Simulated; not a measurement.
# GeAsH₃ (triplet): correlated methods under varied settings

Aim: run GeAsH₃ (triplet) at one geometry under a spread of methods and options, and see what each costs and gives.

The runs use an electronic-structure code, Gaussian basis; the settings change from run to run.

27 further runs of the same task are left out: 17 that didn't finish, 10 set aside as unsound or not needed.

## (1) What is computed

The geometry is a PBE0/def2-TZVP stationary point (not a proven minimum). No spin-orbit coupling is included. The filled d shell of Ge, As may be among the frozen orbitals whatever the setting's name suggests; the logs give the count.

5 atoms, charge 0, spin multiplicity 3.

Atoms are counted from 1 here; the program's logs count them from 0.

Bond lengths: Ge1–As2 2.417 Å, Ge1–H3 1.540 Å, Ge1–H4 1.540 Å, Ge1–H5 1.540 Å. Angles: As2–Ge1–H3 110.3°, As2–Ge1–H4 110.3°, As2–Ge1–H5 110.3°, H3–Ge1–H4 108.7°, H3–Ge1–H5 108.7°, H4–Ge1–H5 108.7°.

## (2) CISD/STO-3G

in.yaml reads:

```yaml
crystal:
  periodic: [false, false, false]
  atoms:
    - {symbol: Ge, position_ang: [-1.191943, -0.008234, 0.002120]}
    - {symbol: As, position_ang: [1.225257, 0.008464, -0.002179]}
    - {symbol: H, position_ang: [-1.734783, 1.432476, 0.005020]}
    - {symbol: H, position_ang: [-1.717585, -0.735786, 1.252999]}
    - {symbol: H, position_ang: [-1.722058, -0.732435, -1.248816]}
basis:
  gaussian: {orbitals: STO-3G, fitting: {mean_field: def2-universal-jkfit}}
magnetization: {spin_polarized: false, initial_magnetization: 2}
correlation: {active_space: {ras: {orbitals: [5, 2, 4], electrons: 12, max_holes: 2, max_particles: 2}, fixed_orbitals: true}}
```

Launch:

```bash
$ dft run in.yaml --threads 1 --pin off --events-out ev --progress --plain --max-ram 2393MiB
```

Standard output:

```text
Functional definition: HF
  name "HF"
  cite "Fock, Z. Phys. 61, 126 (1930) doi:10.1007/BF01340294"
  parent pbe
  exchange = exact_x
  correlation = 0
586 factors; integrals over basis functions are off by at most 1.7e-2 eV
mean field evaluation 1: about -115996.1110 eV, gradient 7.0e0 eV
mean field evaluation 2: about -115996.4838 eV, gradient 1.8e0 eV
mean field evaluation 4: about -115996.5087 eV, gradient 6.8e-2 eV
mean field -115996.50876464 eV, -4262.7930718429 hartree, gradient 5.0e-7 eV, S^2 2.000000; 0 other end points of the search recorded, 0 dependent functions left out
reference -115996.50876464 eV, -4262.7930718429 hartree; 35, 33 occupied and 4, 6 virtual orbitals, 586 factors
state -115997.78040345 eV, -4262.8398037071 hartree
WARN: the results are in doubt because the space or a class takes a part of the degenerate orbitals at -17.4197 eV
Total energy: -115997.78040345 eV, -4262.8398037071 hartree
In doubt: the space or a class takes a part of the degenerate orbitals at -17.4197 eV
```

Wall time 2.2 s (1 thread of Intel Xeon at 2.50GHz, shared host).

From the report: 1,998 determinants. The program marks this result as in doubt; its last lines say why.

## (3) CASCI(8,6)/STO-3G

in.yaml, as its differences from that of step 2:

```diff
@@ -9,4 +9,6 @@
 basis:
-  gaussian: {orbitals: STO-3G, fitting: {mean_field: def2-universal-jkfit}}
+  gaussian: {orbitals: STO-3G}
 magnetization: {spin_polarized: false, initial_magnetization: 2}
-correlation: {active_space: {ras: {orbitals: [5, 2, 4], electrons: 12, max_holes: 2, max_particles: 2}, fixed_orbitals: true}}
+correlation: {active_space: {window: {electrons: 8, orbitals: 6}, fixed_orbitals: true, states: [{multiplicity: 3, weights: [1, 1]}, {multiplicity: 5, weights: [1]}], root: 0}}
+accuracy: high
+scf: {lower_state_search: off}
```

Same command.

Standard output, shortened:

```text
Functional definition: HF
  name "HF"
  cite "Fock, Z. Phys. 61, 126 (1930) doi:10.1007/BF01340294"
  parent pbe
[...]
528 factors; integrals over basis functions are off by at most 6.8e-9 eV
[...]
mean field -115996.48966650 eV, -4262.7923699991 hartree, gradient 2.5e-8 eV, S^2 2.000000; 0 other end points of the search recorded, 0 dependent functions left out
reference -115996.48966650 eV, -4262.7923699991 hartree; 35, 33 occupied and 4, 6 virtual orbitals, 528 factors
state -115996.72177654 eV, -4262.8008998859 hartree
state -115992.52918376 eV, -4262.6468249431 hartree
state -115989.47480475 eV, -4262.5345785846 hartree
Total energy: -115996.72177654 eV, -4262.8008998859 hartree
Checks for a lower state left out: stability, starts, cluster_reference, orbital_swaps, neighbouring_geometries, increment
```

Wall time 1.7 s (1 thread of Intel Xeon at 2.50GHz, shared host).

From the report: 112 determinants; active occupations (of the averaged states) 2.00, 2.00, 1.33, 1.33, 1.00, 0.34.

## (4) CASSCF(8,7)/STO-3G

in.yaml, as its differences from that of step 3:

```diff
@@ -11,4 +11,2 @@
 magnetization: {spin_polarized: false, initial_magnetization: 2}
-correlation: {active_space: {window: {electrons: 8, orbitals: 6}, fixed_orbitals: true, states: [{multiplicity: 3, weights: [1, 1]}, {multiplicity: 5, weights: [1]}], root: 0}}
-accuracy: high
-scf: {lower_state_search: off}
+correlation: {active_space: {window: {electrons: 8, orbitals: 7}}}
```

Same command.

Standard output:

```text
Functional definition: HF
  name "HF"
  cite "Fock, Z. Phys. 61, 126 (1930) doi:10.1007/BF01340294"
  parent pbe
  exchange = exact_x
  correlation = 0
390 factors; integrals over basis functions are off by at most 2.4e-5 eV
mean field evaluation 1: about -115996.0881 eV, gradient 7.0e0 eV
mean field evaluation 2: about -115996.0908 eV, gradient 7.0e0 eV
mean field evaluation 4: about -115996.4872 eV, gradient 4.9e-1 eV
mean field evaluation 8: about -115996.4894 eV, gradient 1.3e-6 eV
mean field -115996.48944087 eV, -4262.7923617075 hartree, gradient 2.7e-6 eV, S^2 2.000000; 0 other end points of the search recorded, 0 dependent functions left out
reference -115996.48944087 eV, -4262.7923617075 hartree; 35, 33 occupied and 4, 6 virtual orbitals, 390 factors
state -115997.33626189 eV, -4262.8234818059 hartree
Total energy: -115997.33626189 eV, -4262.8234818059 hartree
```

It took 14 s on 1 thread of Intel Xeon at 2.50GHz, shared host.

From the report: 1,225 determinants; active occupations 2.00, 1.98, 1.97, 1.00, 1.00, 0.03, 0.02.

## (5) CISD/cc-pVDZ

in.yaml, as its differences from that of step 4:

```diff
@@ -9,4 +9,6 @@
 basis:
-  gaussian: {orbitals: STO-3G}
+  gaussian: {orbitals: cc-pVDZ}
 magnetization: {spin_polarized: false, initial_magnetization: 2}
-correlation: {active_space: {window: {electrons: 8, orbitals: 7}}}
+correlation: {active_space: {ras: {orbitals: [5, 2, 34], electrons: 12, max_holes: 2, max_particles: 2}, fixed_orbitals: true}}
+scf: {lower_state_search: off}
+output: {forces: true}
```

Same command.

Standard output, shortened:

```text
Functional definition: HF
  name "HF"
  cite "Fock, Z. Phys. 61, 126 (1930) doi:10.1007/BF01340294"
  parent pbe
[...]
784 factors; integrals over basis functions are off by at most 8.8e-4 eV
[...]
mean field -117314.83565780 eV, -4311.2406915725 hartree, gradient 1.3e-6 eV, S^2 2.000000; 0 other end points of the search recorded, 0 dependent functions left out
reference -117314.83565780 eV, -4311.2406915725 hartree; 35, 33 occupied and 34, 36 virtual orbitals, 784 factors
state -117320.09839569 eV, -4311.4340936229 hartree
[...]
Total energy: -117320.09839569 eV, -4311.4340936229 hartree
Atom 0 at    -1.191943    -0.008234     0.002120 Å, force    -0.356387    -0.002465     0.000634 eV/Å
Atom 1 at     1.225257     0.008464    -0.002179 Å, force     0.425420     0.002939    -0.000757 eV/Å
Atom 2 at    -1.734783     1.432476     0.005020 Å, force    -0.023266     0.036577     0.000091 eV/Å
Atom 3 at    -1.717585    -0.735786     1.252999 Å, force    -0.022827    -0.018568     0.031827 eV/Å
Atom 4 at    -1.722058    -0.732435    -1.248816 Å, force    -0.022941    -0.018483    -0.031795 eV/Å
Dipole moment:    -0.056696    -0.000392     0.000101 e Å
Checks for a lower state left out: starts, cluster_reference, orbital_swaps, neighbouring_geometries, increment
```

Wall time 26 s (1 thread of Intel Xeon at 2.50GHz, shared host).

From the report: 127,368 determinants.

## (6) CASSCF(4,6)/cc-pVDZ

in.yaml, as its differences from that of step 5:

```diff
@@ -11,4 +11,4 @@
 magnetization: {spin_polarized: false, initial_magnetization: 2}
-correlation: {active_space: {ras: {orbitals: [5, 2, 34], electrons: 12, max_holes: 2, max_particles: 2}, fixed_orbitals: true}}
+correlation: {active_space: {window: {electrons: 4, orbitals: 6}}}
+accuracy: high
 scf: {lower_state_search: off}
-output: {forces: true}
```

The command is unchanged.

Standard output:

```text
Functional definition: HF
  name "HF"
  cite "Fock, Z. Phys. 61, 126 (1930) doi:10.1007/BF01340294"
  parent pbe
  exchange = exact_x
  correlation = 0
these checks for a lower state are left out or cut short: stability, starts, cluster_reference, orbital_swaps, neighbouring_geometries, increment
1483 factors; integrals over basis functions are off by at most 4.8e-9 eV
mean field evaluation 1: about -117314.0230 eV, gradient 9.5e0 eV
mean field evaluation 2: about -117314.0347 eV, gradient 9.6e0 eV
mean field evaluation 4: about -117314.8331 eV, gradient 6.9e-1 eV
mean field evaluation 8: about -117314.8358 eV, gradient 2.7e-4 eV
mean field -117314.83580559 eV, -4311.2406970037 hartree, gradient 1.4e-8 eV, S^2 2.000000; 0 other end points of the search recorded, 0 dependent functions left out
reference -117314.83580559 eV, -4311.2406970037 hartree; 35, 33 occupied and 34, 36 virtual orbitals, 1483 factors
state -117315.54131490 eV, -4311.2666239926 hartree
Total energy: -117315.54131490 eV, -4311.2666239926 hartree
Checks for a lower state left out: stability, starts, cluster_reference, orbital_swaps, neighbouring_geometries, increment
```

Wall time 19 s (1 thread of Intel Xeon at 2.50GHz, shared host); peak memory 0.3 GiB.

From the report: 225 determinants; active occupations 1.97, 1.00, 1.00, 0.02, 0.01, 0.01.

## (7) BCCD/6-31G*

in.yaml, as its differences from that of step 6:

```diff
@@ -9,6 +9,6 @@
 basis:
-  gaussian: {orbitals: cc-pVDZ}
-magnetization: {spin_polarized: false, initial_magnetization: 2}
-correlation: {active_space: {window: {electrons: 4, orbitals: 6}}}
+  gaussian: {orbitals: "6-31G*"}
+magnetization: {spin_polarized: true, initial_magnetization: 2}
+hamiltonian: {xc: {name: r2SCAN}}
+correlation: {method: bccd, electrons: outside_noble_gas}
 accuracy: high
-scf: {lower_state_search: off}
```

Launched as before.

Standard output, shortened:

```text
Functional definition: r2SCAN
  name "r2SCAN"
  cite "Furness, Kaplan, Ning, Perdew & Sun, J. Phys. Chem. Lett. 11, 8208 (2020) doi:10.1021/acs.jpclett.0c02405"
  cite "Furness, Kaplan, Ning, Perdew & Sun, J. Phys. Chem. Lett. 11, 9248 (2020) doi:10.1021/acs.jpclett.0c03077"
  parent r2scan
[...]
1363 factors; integrals over basis functions are off by at most 1.4e-8 eV
[...]
mean field -117391.11730200 eV, -4314.0439902914 hartree, gradient 5.8e-8 eV, S^2 2.009005; 0 other end points of the search recorded, 0 dependent functions left out
28 core orbitals not correlated: weight in the atoms' cores, before any rotation towards them, 0.999 or more for the frozen orbitals, at most 0.000 for the correlated occupied ones
reference -117299.88617168 eV, -4310.6913080906 hartree; 7, 5 occupied and 41, 43 virtual orbitals, 1363 factors
second order -4.20898635 eV of doubles, -0.30121243 eV of singles
cycle   1  -5.06058921 eV  change   -5.6e-1 eV  update   6.3e-2
[...]
cycle  21  -5.29823453 eV  change   6.5e-11 eV  update  9.3e-10
Total energy: -117305.18440620 eV, -4310.8860146182 hartree
```

It took 42 s on 1 thread of Intel Xeon at 2.50GHz, shared host; peak memory 0.38 GiB.

From the report: ⟨S²⟩ of the determinant 2.009 (pure triplet: 2.00); correlation -5.2982 eV; largest double amplitude 0.05.

## (8) The runs in one table

Where basis and cores are those of an earlier UCCSDT(Q)/cc-pVDZ run (-117320.7365 eV), and the state is the same kind, the miss against it is given. † marks a result that the program doubts.

```csv
level,correlated,functions,energy (eV),from UCCSDT(Q) (meV),time
CISD/STO-3G †,outside noble gas,39,-115997.7804,,2.2 s
"CASCI(8,6)/STO-3G (lowest root of an average)",,39,-115996.7218,,1.7 s
"CASSCF(8,7)/STO-3G",,39,-115997.3363,,14 s
CISD/cc-pVDZ,outside noble gas,69,-117320.0984,638.1,26 s
"CASSCF(4,6)/cc-pVDZ",,69,-117315.5413,5195.2,19 s
BCCD/6-31G* (on r2SCAN orbitals),outside noble gas,76,-117305.1844,,42 s
```

## (9) Summary of results

| quantity | value |
| --- | --- |
| runs | 6 |
| quickest | CASCI(8,6)/STO-3G (lowest root of an average), 1.7 s |
| slowest | BCCD/6-31G* (on r2SCAN orbitals), 42 s |

Total energies in different bases, with other cores or another treatment of relativity can't be set against each other. BCCD/6-31G* (on r2SCAN orbitals) took 25 times as long as CASCI(8,6)/STO-3G (lowest root of an average); the jobs differ in more than the method. Hartree-Fock, CASSCF and CASCI lack dynamic correlation by design.
